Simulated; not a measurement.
# CaIn4Ir: a trial structure relaxed, part 2 of 3

Aim: relax CaIn4Ir from this start, structure listed in a database for this formula (Pmma, No. 51), and see where it ends.

DFT PBE, scalar-relativistic, plane waves, PAW.

## (3) Relaxing cell and atoms

input.yaml reads:

```yaml
crystal:
  lattice:
    - [8.72750075, 0.0, 0.0]
    - [0.0, 4.26814754, 0.0]
    - [0.0, 0.0, 7.49250453]
  atoms:
    - { symbol: Ca, position: [0.25, 0.0, 0.40158128] }
    - { symbol: Ca, position: [0.75, 0.0, 0.59841872] }
    - { symbol: In, position: [0.0, 0.0, 0.0] }
    - { symbol: In, position: [0.56494382, 0.5, 0.31402917] }
    - { symbol: In, position: [0.25, 0.5, 0.06729658] }
    - { symbol: In, position: [0.5, 0.0, 0.0] }
    - { symbol: In, position: [0.75, 0.5, 0.93270342] }
    - { symbol: In, position: [0.93505618, 0.5, 0.31402917] }
    - { symbol: In, position: [0.06494382, 0.5, 0.68597083] }
    - { symbol: In, position: [0.43505618, 0.5, 0.68597083] }
    - { symbol: Ir, position: [0.25, 0.0, 0.80610944] }
    - { symbol: Ir, position: [0.75, 0.0, 0.19389056] }
basis:
  ecutwfc: 420
kpoints:
  mp_grid: { grid: [4, 10, 6] }
hamiltonian:
  xc: pbe
scf:
  occupations: { method: gaussian, width: 0.1 }
output:
  forces: true
  stress: true
  eigenvalues: true
relax:
  adjacent_minimum: "off"
  f_tol: 0.01
  max_steps: 80
  cell: { stress_tol: 0.05 }
```

On the command line:

```bash
> dft run input.yaml --threads 1 --pin off --max-ram 2560MiB --backend cpu --events-out ev --progress --plain --runs-dir out
```

Standard output:

```text
Warning: RAYON_NUM_THREADS=1 ignored (pool sized by the plan → 1); use --threads N
Engine: dft, aarch64-unknown-linux-gnu
Pseudopotentials: kind: paw
Pseudopotential: Ca, paw, valence charge 10, recommended cutoff 420 eV (normal), Ca.paw
Pseudopotential: In, paw, valence charge 13, recommended cutoff 420 eV (normal), In.paw
Pseudopotential: Ir, paw, valence charge 17, recommended cutoff 420 eV (normal), Ir.paw
Functional definition: PBE
  parameter kappa = 0.804
  parameter beta = 0.06672455060314922
  exchange = pbe_x(kappa = kappa, mu = beta*pi^2/3)
  correlation = pbe_c(beta = beta)
Crystal: 12 atoms, lattice volume = 279.098 Å³
Basis set: ecut = 420 eV, 5455 PW (Γ), exchange–correlation on 120×60×108 points (8 copies of the dense FFT grid, shifted against one another)
Bands: 95, of which v1, the nominal top of the filled ones, is band 79 counted from 1 (78 counted from 0)
Symmetry: 8 space group operations
Space group: Pmma (ITA 51), of the structure as read, at distance tolerance 6.5e-5 Å
k-points: 72 of 240
Non-local potential: Ca, projectors of the file, l = 0: 3, l = 1: 2, l = 2: 2
Non-local potential: In, projectors of the file, l = 0: 2, l = 1: 2, l = 2: 2, l = 3: 2
Non-local potential: Ir, projectors of the file, l = 0: 3, l = 1: 2, l = 2: 2, l = 3: 1
PAW form: soft (Blöchl's): semilocal exchange-correlation on the pseudo side does not see the compensation charge
PAW one-centre angular grid: Ca, 110 points (default); XC on 64 Gauss nodes
PAW one-centre angular grid: In, 590 points (default); XC on 64 Gauss nodes
PAW one-centre angular grid: Ir, 590 points (default); XC on 64 Gauss nodes
Initial density: superposition of atomic densities (neutral atoms: chi_scale 0, normalization atom), corrected by the library's trained network
Initial wavefunctions: pseudopotential atomic-orbital guess
Functional: x = pbe(κ = 0.804, μ = 0.2195149727645171), c = pbe(β = 0.06672455060314922)
SCF iter   1: F=—  HF=-72291.143535 eV  |F-HF|=—  |Δ(HF+E_count)|=         —  Δρ=3.76e-3  dr2=5.63e-2  ethr=1.77e-3  ⟨swp⟩=8.8  Hψ=29992  notcnv=0  defer=60
preconditioner: auto → Kerker (q_TF=auto, 2.481 Å⁻¹)  [metal: Δε(μ)=0.012 eV  Ē_g=14.007 eV  σ=0.100 eV  W_gap=0.06  n_scr=72 (ndim 8)  ℏωp=26.1 eV  f_vac=0.000  D(μ)=3.58/eV (n_scr^D=12)]
SCF iter   2: F=—  HF=-72291.139293 eV  |F-HF|=—  |Δ(HF+E_count)|=   4.24e-3  Δρ=2.13e-3  dr2=2.18e-2  ethr=3.56e-5  ⟨swp⟩=1.0  Hψ=7930  notcnv=0  defer=70
SCF iter   3: F=—  HF=-72291.136134 eV  |F-HF|=—  |Δ(HF+E_count)|=   3.16e-3  Δρ=5.50e-4  dr2=1.77e-3  ethr=1.38e-5  ⟨swp⟩=2.0  Hψ=7726  notcnv=0  defer=70
SCF iter   4: F=—  HF=-72291.135819 eV  |F-HF|=—  |Δ(HF+E_count)|=   3.14e-4  Δρ=2.03e-4  dr2=3.60e-4  ethr=1.12e-6  ⟨swp⟩=2.0  Hψ=7334  notcnv=0  defer=70
SCF iter   5: F=—  HF=-72291.135720 eV  |F-HF|=—  |Δ(HF+E_count)|=   9.93e-5  Δρ=5.55e-5  dr2=1.72e-5  ethr=2.28e-7  ⟨swp⟩=2.0  Hψ=7833  notcnv=0  defer=70
SCF iter   6: F=—  HF=-72291.135696 eV  |F-HF|=—  |Δ(HF+E_count)|=   2.37e-5  Δρ=1.90e-5  dr2=2.22e-6  ethr=1.09e-8  ⟨swp⟩=2.0  Hψ=7832  notcnv=0  defer=70
SCF iter   7: F=—  HF=-72291.135696 eV  |F-HF|=—  |Δ(HF+E_count)|=   1.85e-8  Δρ=6.38e-6  dr2=1.92e-7  ethr=1.41e-9  ⟨swp⟩=2.0  Hψ=7726  notcnv=0  defer=70
SCF iter   8: F=-72291.135696 eV  HF=-72291.135696 eV  |F-HF|=5.06e-9  |Δ(HF+E_count)|=   4.87e-9  Δρ=2.23e-6  dr2=2.30e-8  ethr=6.33e-11  ⟨swp⟩=10.2  Hψ=32418  notcnv=0
SCF 1 converged in 8 iterations: F = -72291.135696 eV  dr2 = 2.30e-8
relax step   1: F+E_penalty+E_count = -72291.13569627 eV  Δ(F+E_penalty+E_count) = +0.000e0 eV  max|allowed force component| = 1.419e-1 eV/Å  Δτ_max = 0.0000 Å  P = +1.949 GPa  Ω = 279.098 Å³  (8 SCF iters, dr2 threshold 1.00e-7 eV, accepted)
Crystal: 12 atoms, lattice volume = 291.086 Å³
Basis set: ecut = 420 eV, 5719 PW (Γ), exchange–correlation on 120×60×108 points (8 copies of the dense FFT grid, shifted against one another)
Initial density: handed on by an earlier stage of this run
Initial wavefunctions: those handed on with the density
iter 1 solved again at ethr=3.20e-5 eV; its pass at ethr=3.10e-3 eV (dr2=5.06e-2 eV) is discarded
SCF iter   1: F=—  HF=-72291.156865 eV  |F-HF|=—  |Δ(HF+E_count)|=         —  Δρ=2.34e-3  dr2=5.21e-2  ethr=3.20e-5  ⟨swp⟩=1.4  Hψ=30175  notcnv=0
preconditioner: auto → Kerker (q_TF=auto, 2.464 Å⁻¹)  [metal: Δε(μ)=0.025 eV  Ē_g=13.882 eV  σ=0.100 eV  W_gap=0.14  n_scr=72 (ndim 8)  ℏωp=25.6 eV  f_vac=0.000  D(μ)=3.44/eV (n_scr^D=12)]
SCF iter   2: F=—  HF=-72291.150604 eV  |F-HF|=—  |Δ(HF+E_count)|=   6.26e-3  Δρ=1.39e-3  dr2=2.30e-2  ethr=3.20e-5  ⟨swp⟩=1.1  Hψ=6845  notcnv=0
SCF iter   3: F=—  HF=-72291.146061 eV  |F-HF|=—  |Δ(HF+E_count)|=   4.54e-3  Δρ=2.86e-4  dr2=1.21e-3  ethr=1.46e-5  ⟨swp⟩=2.0  Hψ=7873  notcnv=0
SCF iter   4: F=—  HF=-72291.145829 eV  |F-HF|=—  |Δ(HF+E_count)|=   2.33e-4  Δρ=8.56e-5  dr2=4.28e-5  ethr=7.65e-7  ⟨swp⟩=2.0  Hψ=8269  notcnv=0
SCF iter   5: F=—  HF=-72291.145766 eV  |F-HF|=—  |Δ(HF+E_count)|=   6.25e-5  Δρ=3.28e-5  dr2=4.37e-6  ethr=2.71e-8  ⟨swp⟩=2.3  Hψ=9222  notcnv=0
SCF iter   6: F=-72291.145767 eV  HF=-72291.145767 eV  |F-HF|=3.80e-8  |Δ(HF+E_count)|=   2.17e-7  Δρ=7.12e-6  dr2=3.01e-7  ethr=7.59e-10  ⟨swp⟩=8.2  Hψ=28760  notcnv=0
SCF 2 converged in 6 iterations: F = -72291.145767 eV  dr2 = 3.01e-7
relax step   2: F+E_penalty+E_count = -72291.14576660 eV  Δ(F+E_penalty+E_count) = -1.007e-2 eV  max|allowed force component| = 1.523e-1 eV/Å  Δτ_max = 0.0231 Å  P = -1.372 GPa  Ω = 291.086 Å³  energy of the carried Pulay correction = -3.637e-3 eV  (6 SCF iters, dr2 threshold 1.20e-6 eV, accepted)
Crystal: 12 atoms, lattice volume = 286.345 Å³
Basis set: ecut = 420 eV, 5603 PW (Γ), exchange–correlation on 120×60×108 points (8 copies of the dense FFT grid, shifted against one another)
iter 1 solved again at ethr=4.48e-6 eV; its pass at ethr=3.10e-3 eV (dr2=7.08e-3 eV) is discarded
SCF iter   1: F=—  HF=-72291.179066 eV  |F-HF|=—  |Δ(HF+E_count)|=         —  Δρ=1.07e-3  dr2=7.27e-3  ethr=4.48e-6  ⟨swp⟩=1.7  Hψ=29982  notcnv=0
preconditioner: auto → Kerker (q_TF=auto, 2.471 Å⁻¹)  [metal: Δε(μ)=0.005 eV  Ē_g=13.869 eV  σ=0.100 eV  W_gap=0.03  n_scr=72 (ndim 8)  ℏωp=25.8 eV  f_vac=0.000  D(μ)=3.57/eV (n_scr^D=12)]
SCF iter   2: F=—  HF=-72291.178097 eV  |F-HF|=—  |Δ(HF+E_count)|=   9.69e-4  Δρ=6.11e-4  dr2=3.17e-3  ethr=4.48e-6  ⟨swp⟩=1.1  Hψ=6845  notcnv=0
SCF iter   3: F=—  HF=-72291.177486 eV  |F-HF|=—  |Δ(HF+E_count)|=   6.11e-4  Δρ=1.11e-4  dr2=1.83e-4  ethr=2.00e-6  ⟨swp⟩=2.0  Hψ=7913  notcnv=0
SCF iter   4: F=—  HF=-72291.177388 eV  |F-HF|=—  |Δ(HF+E_count)|=   9.83e-5  Δρ=3.49e-5  dr2=7.73e-6  ethr=1.16e-7  ⟨swp⟩=2.0  Hψ=8237  notcnv=0
iter 5 did not close the SCF: its close was put off for the readings that it lacked (scf_convergence_deferred on its scf_iter line)
SCF iter   5: F=-72291.177388 eV  HF=-72291.177388 eV  |F-HF|=3.90e-7  |Δ(HF+E_count)|=   1.51e-7  Δρ=1.30e-5  dr2=8.82e-7  ethr=4.89e-9  ⟨swp⟩=2.2  Hψ=8718  notcnv=0
SCF iter   6: F=-72291.177388 eV  HF=-72291.177388 eV  |F-HF|=3.15e-8  |Δ(HF+E_count)|=   3.49e-8  Δρ=3.33e-6  dr2=7.90e-8  ethr=5.58e-10  ⟨swp⟩=5.0  Hψ=27483  notcnv=0
SCF 3 converged in 6 iterations: F = -72291.177388 eV  dr2 = 7.90e-8
relax step   3: F+E_penalty+E_count = -72291.17738787 eV  Δ(F+E_penalty+E_count) = -3.162e-2 eV  max|allowed force component| = 1.151e-2 eV/Å  Δτ_max = 0.0154 Å  P = -0.074 GPa  Ω = 286.345 Å³  energy of the carried Pulay correction = -2.217e-3 eV  (6 SCF iters, dr2 threshold 1.20e-6 eV, accepted)
[... 11 lines left out ...]
relax step   4: F+E_penalty+E_count = -72291.17758206 eV  Δ(F+E_penalty+E_count) = -1.942e-4 eV  max|allowed force component| = 1.539e-3 eV/Å  Δτ_max = 0.0015 Å  P = +0.005 GPa  Ω = 286.093 Å³  energy of the carried Pulay correction = -2.141e-3 eV  (6 SCF iters, dr2 threshold 2.24e-8 eV, accepted)
Initial wavefunctions: pseudopotential atomic-orbital guess (no wavefunctions were taken with the density)
iter 1 solved again at ethr=7.47e-7 eV; its pass at ethr=3.10e-3 eV (dr2=1.18e-3 eV) is discarded
SCF iter   1: F=—  HF=-72291.179547 eV  |F-HF|=—  |Δ(HF+E_count)|=         —  Δρ=8.42e-5  dr2=1.53e-6  ethr=7.47e-7  ⟨swp⟩=2.9  Hψ=46643  notcnv=0
eigensolver tolerance schedule: the retry pair's looser diagonalisation over-reported the residual by 771.38 of it (diagonalisation noise at 0.23 of the residual, at the tolerance the schedule requests for it); recorded, not acted on — ethr = c·dr2/N_el stays at c = 1.0e-1
preconditioner: auto → Kerker (q_TF=auto, 2.471 Å⁻¹)  [metal: Δε(μ)=0.006 eV  Ē_g=13.892 eV  σ=0.100 eV  W_gap=0.03  n_scr=72 (ndim 8)  ℏωp=25.8 eV  f_vac=0.000  D(μ)=3.55/eV (n_scr^D=12)]
SCF iter   2: F=—  HF=-72291.179605 eV  |F-HF|=—  |Δ(HF+E_count)|=   5.85e-5  Δρ=4.23e-5  dr2=3.48e-7  ethr=9.67e-10  ⟨swp⟩=2.2  Hψ=11712  notcnv=0
SCF iter   3: F=—  HF=-72291.179630 eV  |F-HF|=—  |Δ(HF+E_count)|=   2.44e-5  Δρ=6.72e-6  dr2=2.36e-8  ethr=2.20e-10  ⟨swp⟩=2.0  Hψ=11426  notcnv=0
SCF iter   4: F=—  HF=-72291.179630 eV  |F-HF|=—  |Δ(HF+E_count)|=   4.89e-7  Δρ=5.11e-7  dr2=5.08e-10  ethr=1.49e-11  ⟨swp⟩=2.3  Hψ=11485  notcnv=0
iter 5 did not close the SCF: its close was put off for the readings that it lacked (scf_convergence_deferred on its scf_iter line)
SCF iter   5: F=-72291.179630 eV  HF=-72291.179630 eV  |F-HF|=5.82e-11  |Δ(HF+E_count)|=   3.11e-9  Δρ=1.15e-7  dr2=7.70e-11  ethr=1.00e-12  ⟨swp⟩=1.5  Hψ=7046  notcnv=0
SCF iter   6: F=-72291.179630 eV  HF=-72291.179630 eV  |F-HF|=0.00e0  |Δ(HF+E_count)|=    0.00e0  Δρ=3.57e-8  dr2=1.11e-11  ethr=1.00e-12  ⟨swp⟩=4.0  Hψ=22741  notcnv=0
SCF 5 converged in 6 iterations: F = -72291.179630 eV  dr2 = 1.11e-11
relax step   5: F+E_penalty+E_count = -72291.17963011 eV  Δ(F+E_penalty+E_count) = -2.048e-3 eV  max|allowed force component| = 1.396e-3 eV/Å  Δτ_max = 0.0000 Å  P = +0.000 GPa  Ω = 286.093 Å³  stress off target by 1.03e-2 GPa  SCF on the basis re-selected at this cell (its energy is not comparable with the rows above)  (6 SCF iters)
basis re-selected at this cell: Δ(F+E_penalty+E_count) = -2.048e-3 eV, ΔP = -0.005 GPa vs the last step (what re-selecting the basis moved, of the pressure what is left beyond the Pulay correction that the steps carried, after the strain that the cell walked since its last selection, with what the two solves' SCF thresholds leave and, on support functions, any second-order correction that the steps lacked; it is no measure of the basis error at this ecutwfc). This SCF's stress stands 1.03e-2 GPa from its target on what of the cell is left free (relax.cell.stress_tol is 5.00e-2 GPa) and its largest allowed force component is 1.40e-3 eV/Å (relax.f_tol is 1.00e-2 eV/Å): within both
SCF converged after 6 iterations
Free energy (F): -72291.179630 eV
Harris-Foulkes:  -72291.179630 eV  (|F-HF|=0.00e0)
Internal energy: -72291.161877 eV  (E = F + TS)
E sigma→0 (E₀):  -72291.170754 eV
Entropy (-TS):   -0.017753 eV (-1.479 meV/atom)
Fermi energy:    11.569302 eV
--- Per-component energies (eV) ---
  E_band       = -867.355333
  E_kinetic    = 3749.108089
  E_local      = -14899.981356  (includes V_loc(G=0)·N_el)
  E_nonlocal   = 3206.618117
  E_hartree    = 5917.292495
  E_xc         = -2536.190596
  E_vxc        = -1741.579105  (∫ρ·V_xc dr)
  E_paw        = -53400.060553  (= ΣΔE_a)
  E_vpaw       = -3016.106233  (= ΣTr[D̂ρ^β])
  E_aug_tail   = 0.000326  (compensation charges beyond the density's cutoff)
  E_ewald      = -14327.948400
  E_smearing   = -0.017753  (= −TS)
  E_closure    = 0.000000  (closes the sum)
  Σ components = -72291.179630   (vs F -72291.179630, Δ=0.00e0)
--- Forces (eV/Å), atoms counted from 1 ---
  atom   1  Ca     0.00000000     0.00000000     0.00070996
  atom   2  Ca     0.00000000     0.00000000    -0.00070996
  atom   3  In    -0.00000000     0.00000000     0.00000000
  atom   4  In    -0.00026624     0.00000000    -0.00096598
  atom   5  In     0.00000000     0.00000000     0.00088854
  atom   6  In    -0.00000000     0.00000000     0.00000000
  atom   7  In     0.00000000     0.00000000    -0.00088854
  atom   8  In     0.00026624    -0.00000000    -0.00096598
  atom   9  In    -0.00026624     0.00000000     0.00096598
  atom  10  In     0.00026624    -0.00000000     0.00096598
  atom  11  Ir     0.00000000     0.00000000    -0.00139609
  atom  12  Ir     0.00000000     0.00000000     0.00139609
  max |Σ_I F_I| component: 1.73e-18 eV/Å
--- Stress (GPa, compression-positive) ---
        0.002399       0.000000      -0.000000
        0.000000      -0.010269      -0.000000
       -0.000000      -0.000000       0.009336
  P = ⅓ Tr σ = 0.0005 GPa (0.005 kbar)
--- Band table (eV; the first three rows and the last of 72) ---
  k-point 0: bands = ["-79.9298", "-79.9298", "-36.9380", "-36.9365", "-36.8173", "-36.8172", "-36.8003", "-36.7996", "-29.9246", "-29.9242", "-10.9954", "-10.9834", "-10.9429", "-10.9421", "-10.8951", "-10.8950", "-3.3551", "-3.2520", "-3.1868", "-3.1526", "-3.1522", "-3.1127", "-3.0935", "-3.0853", "-3.0718", "-2.9897", "-2.9815", "-2.9610", "-2.9476", "-2.9289", "-2.9265", "-2.9250", "-2.9151", "-2.9148", "-2.8940", "-2.8310", "-2.8294", "-2.8158", "-2.8125", "-2.8054", "-2.8023", "-2.7942", "-2.7899", "-2.7879", "-2.7418", "-2.7206", "-2.7190", "-2.6869", "-2.6672", "-2.6655", "-2.6372", "-2.6179", "-2.6157", "-2.6094", "-2.6072", "-2.5591", "2.0144", "3.9647", "4.1161", "5.4309", "5.6299", "6.6043", "7.0284", "7.6122", "8.4795", "8.4888", "8.6437", "8.8223", "9.0549", "9.1923", "9.2612", "9.2666", "9.5730", "9.7931", "10.5849", "10.9387", "11.0028", "12.3290", "13.1953", "13.3245", "13.3416", "13.4595", "13.5171", "13.5751", "13.8076", "13.9583", "14.1369", "14.1739", "14.2013", "14.5778", "14.7139", "15.0112", "15.2630", "15.3495", "15.3722"]
  k-point 1: bands = ["-79.9298", "-79.9298", "-36.9380", "-36.9365", "-36.8173", "-36.8172", "-36.8003", "-36.7996", "-29.9246", "-29.9242", "-10.9954", "-10.9834", "-10.9429", "-10.9421", "-10.8953", "-10.8951", "-3.3551", "-3.2534", "-3.1794", "-3.1572", "-3.1507", "-3.1193", "-3.0934", "-3.0830", "-3.0730", "-3.0005", "-2.9903", "-2.9685", "-2.9442", "-2.9436", "-2.9213", "-2.9117", "-2.9097", "-2.8970", "-2.8809", "-2.8366", "-2.8327", "-2.8163", "-2.8072", "-2.8031", "-2.7989", "-2.7942", "-2.7923", "-2.7762", "-2.7447", "-2.7263", "-2.7136", "-2.7102", "-2.6865", "-2.6584", "-2.6269", "-2.6259", "-2.6210", "-2.6176", "-2.5804", "-2.5599", "2.0610", "3.8963", "4.1556", "5.0070", "6.1410", "6.1725", "7.5124", "7.5544", "8.3912", "8.5966", "8.6454", "8.8426", "9.0670", "9.2238", "9.2462", "9.2642", "9.5899", "10.0927", "10.5889", "10.9565", "11.0518", "11.9900", "12.6611", "13.0585", "13.1549", "13.3452", "13.4031", "13.6168", "13.8813", "13.8816", "14.0163", "14.3508", "14.4506", "14.5611", "14.6893", "15.0133", "15.0898", "15.4044", "15.5347"]
  k-point 2: bands = ["-79.9298", "-79.9298", "-36.9380", "-36.9365", "-36.8173", "-36.8172", "-36.8003", "-36.7996", "-29.9246", "-29.9242", "-10.9953", "-10.9835", "-10.9429", "-10.9421", "-10.8955", "-10.8952", "-3.3550", "-3.2564", "-3.1658", "-3.1625", "-3.1474", "-3.1310", "-3.0931", "-3.0754", "-3.0753", "-3.0295", "-2.9906", "-2.9763", "-2.9654", "-2.9393", "-2.9175", "-2.9058", "-2.8938", "-2.8723", "-2.8584", "-2.8425", "-2.8336", "-2.8109", "-2.8086", "-2.8047", "-2.7980", "-2.7885", "-2.7839", "-2.7578", "-2.7432", "-2.7324", "-2.7279", "-2.7128", "-2.7088", "-2.6542", "-2.6504", "-2.6498", "-2.6264", "-2.6042", "-2.5611", "-2.5488", "2.1713", "3.6845", "4.2498", "4.8254", "5.7298", "6.3176", "7.8879", "8.0643", "8.3879", "8.6202", "8.6478", "8.8911", "9.0930", "9.1976", "9.2152", "9.2686", "9.6507", "10.5782", "10.7352", "10.9981", "11.0164", "11.2366", "12.4940", "12.6864", "12.9045", "12.9433", "13.1624", "13.3352", "13.3939", "13.8898", "14.1980", "14.2052", "14.3423", "14.7081", "14.9694", "15.1616", "15.2953", "15.3224", "15.4810"]
  k-point 71: bands = ["-79.9298", "-79.9298", "-36.9371", "-36.9371", "-36.8186", "-36.8186", "-36.7999", "-36.7999", "-29.9231", "-29.9231", "-10.9862", "-10.9862", "-10.9739", "-10.9739", "-10.8919", "-10.8919", "-3.1647", "-3.1647", "-3.1247", "-3.1247", "-3.1188", "-3.1188", "-3.1171", "-3.1171", "-3.0282", "-3.0282", "-2.9873", "-2.9873", "-2.9537", "-2.9537", "-2.9118", "-2.9118", "-2.9071", "-2.9071", "-2.8917", "-2.8917", "-2.8454", "-2.8454", "-2.8271", "-2.8271", "-2.7954", "-2.7954", "-2.7667", "-2.7667", "-2.7297", "-2.7297", "-2.7251", "-2.7251", "-2.7066", "-2.7066", "-2.6484", "-2.6484", "-2.6211", "-2.6211", "-2.5752", "-2.5752", "4.8347", "4.8347", "5.1112", "5.1112", "5.4759", "5.4759", "7.5104", "7.5104", "7.9424", "7.9424", "8.4367", "8.4367", "9.0383", "9.0383", "9.2046", "9.2046", "9.8937", "9.8937", "10.0151", "10.0151", "10.6084", "10.6084", "10.6989", "10.6989", "12.4668", "12.4668", "12.7880", "12.7880", "13.0456", "13.0456", "13.6224", "13.6224", "14.3700", "14.3700", "14.7160", "14.7160", "15.4950", "15.4950", "15.5874"]
--- Relaxed structure (4 steps of the walk, 4 accepted, 1 SCFs on fresh bases) ---
  F+E_penalty+E_count = -72291.17963011 eV   max|allowed force component| = 1.396e-3 eV/Å   (the final SCF, on the basis selected at the relaxed cell)
  cell:  # Å, volume = 286.0931 Å³
    - [8.807995746125407, -8.35914060917461e-34, -1.221720550571674e-33]
    - [-4.088002562195451e-34, 4.299077458018541, 1.2578469422139847e-33]
    - [-9.936373381936132e-34, 2.2080829737635846e-33, 7.5553567716994925]
  atoms:
    - { symbol: Ca, position: [0.25, 8.184477487588491e-35, 0.4026820592503265] }
    - { symbol: Ca, position: [0.75, 4.2361868403096225e-35, 0.5973179407496731] }
    - { symbol: In, position: [-2.070470885734251e-21, 3.883660889659721e-35, -9.767581233984302e-20] }
    - { symbol: In, position: [0.5655346730368116, 0.49999999999999994, 0.3149075307369572] }
    - { symbol: In, position: [0.25, 0.49999999999999994, 0.06859395332216221] }
    - { symbol: In, position: [0.5, 4.2361868403096204e-35, -9.767581233984577e-20] }
    - { symbol: In, position: [0.75, 0.49999999999999994, 0.9314060466778376] }
    - { symbol: In, position: [0.9344653269631883, 0.49999999999999994, 0.3149075307369572] }
    - { symbol: In, position: [0.06553467303681165, 0.49999999999999994, 0.6850924692630427] }
    - { symbol: In, position: [0.43446532696318835, 0.49999999999999994, 0.6850924692630427] }
    - { symbol: Ir, position: [0.25, 3.39012455874986e-35, 0.8056922995886526] }
    - { symbol: Ir, position: [0.75, 3.1081037982299447e-35, 0.19430770041134715] }
```

It took 8.8 min on 1 thread of Arm Neoverse V2, shared host; peak memory 1.4 GiB.

The steps of the relaxation:

| step | energy from step 1 (eV/cell) | largest force component (eV/Å) | pressure (GPa) | volume (Å³) |
| --- | --- | --- | --- | --- |
| 1 | 0.0000 | 0.1419 | 1.95 | 279.10 |
| 2 | -0.0101 | 0.1523 | -1.37 | 291.09 |
| 3 | -0.0417 | 0.0115 | -0.07 | 286.35 |
| 4 | -0.0419 | 0.0015 | 0.01 | 286.09 |
| 5 | -0.0439 | 0.0014 | 0.00 | 286.09 |

Step 1 is the start. Step 5 repeats the geometry before it on a plane-wave basis chosen anew for that cell, so its energy need not be comparable with the rows above.

|  | before | after | change |
| --- | --- | --- | --- |
| a (Å) | 8.728 | 8.808 | +0.9 % |
| b (Å) | 4.268 | 4.299 | +0.7 % |
| c (Å) | 7.493 | 7.555 | +0.8 % |
| volume (Å³/atom) | 23.26 | 23.84 | +2.5 % |
| shortest distance (Å) | 2.621 | 2.647 | +1.0 % |
| space group (0.01 Å) | Pmma | Pmma | same |

Forces and stress were held to the start's 8 operations: a distortion of lower symmetry was not tested.

[end of part 2 of 3]
